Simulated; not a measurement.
# Hf3N4: a trial structure relaxed, part 2 of 2

Where does Hf3N4 go from the start given, structure listed in a database for this formula (Pnma, No. 62)?

DFT r2SCAN, scalar-relativistic, plane waves, PAW. The steps go on from the part before.

### 4 Results

The summary covers parts 1 to 2. Changes of volume or cell count from the first structure of part 1.

Formation energies count from the elements, computed with the same settings in runs not shown here.

```
                          quantity                                                                       value
                              cell  a = 9.795 Å, b = 3.235 Å, c = 10.688 Å, α = 90.00°, β = 90.00°, γ = 90.00°
                       space group                                                               Pnma (No. 62)
                            volume                                                               12.10 Å³/atom
                   gap on the mesh                                                                     1.37 eV
formation energy from the elements                                                              -1.874 eV/atom
```

The space group stayed Pnma, and from the first guess the volume went from 11.98 to 12.10 Å³/atom. With -1.87 eV/atom it lies under the elements, which doesn't yet make it stable against other compounds of them. These runs have no spin-orbit coupling; with Hf it would split and shift bands.

The gaps are Kohn-Sham values of a semilocal functional, not quasiparticle or optical gaps. Such gaps usually fall short of the measured ones.

Wall-clock times with 28 atoms in the input: r2SCAN single point, 24 s; r2SCAN cell relaxation, 6.1 min. They ran on 4 threads of Intel Xeon 6975P-C (Granite Rapids). Launch command: `dft run input.yaml --threads 4 --pin off --max-ram 10240MiB --backend cpu --events-out ev --progress --plain --runs-dir out`. Each time covers all that its run computed. The hosts were shared, so the times are rough. The program was a development build.
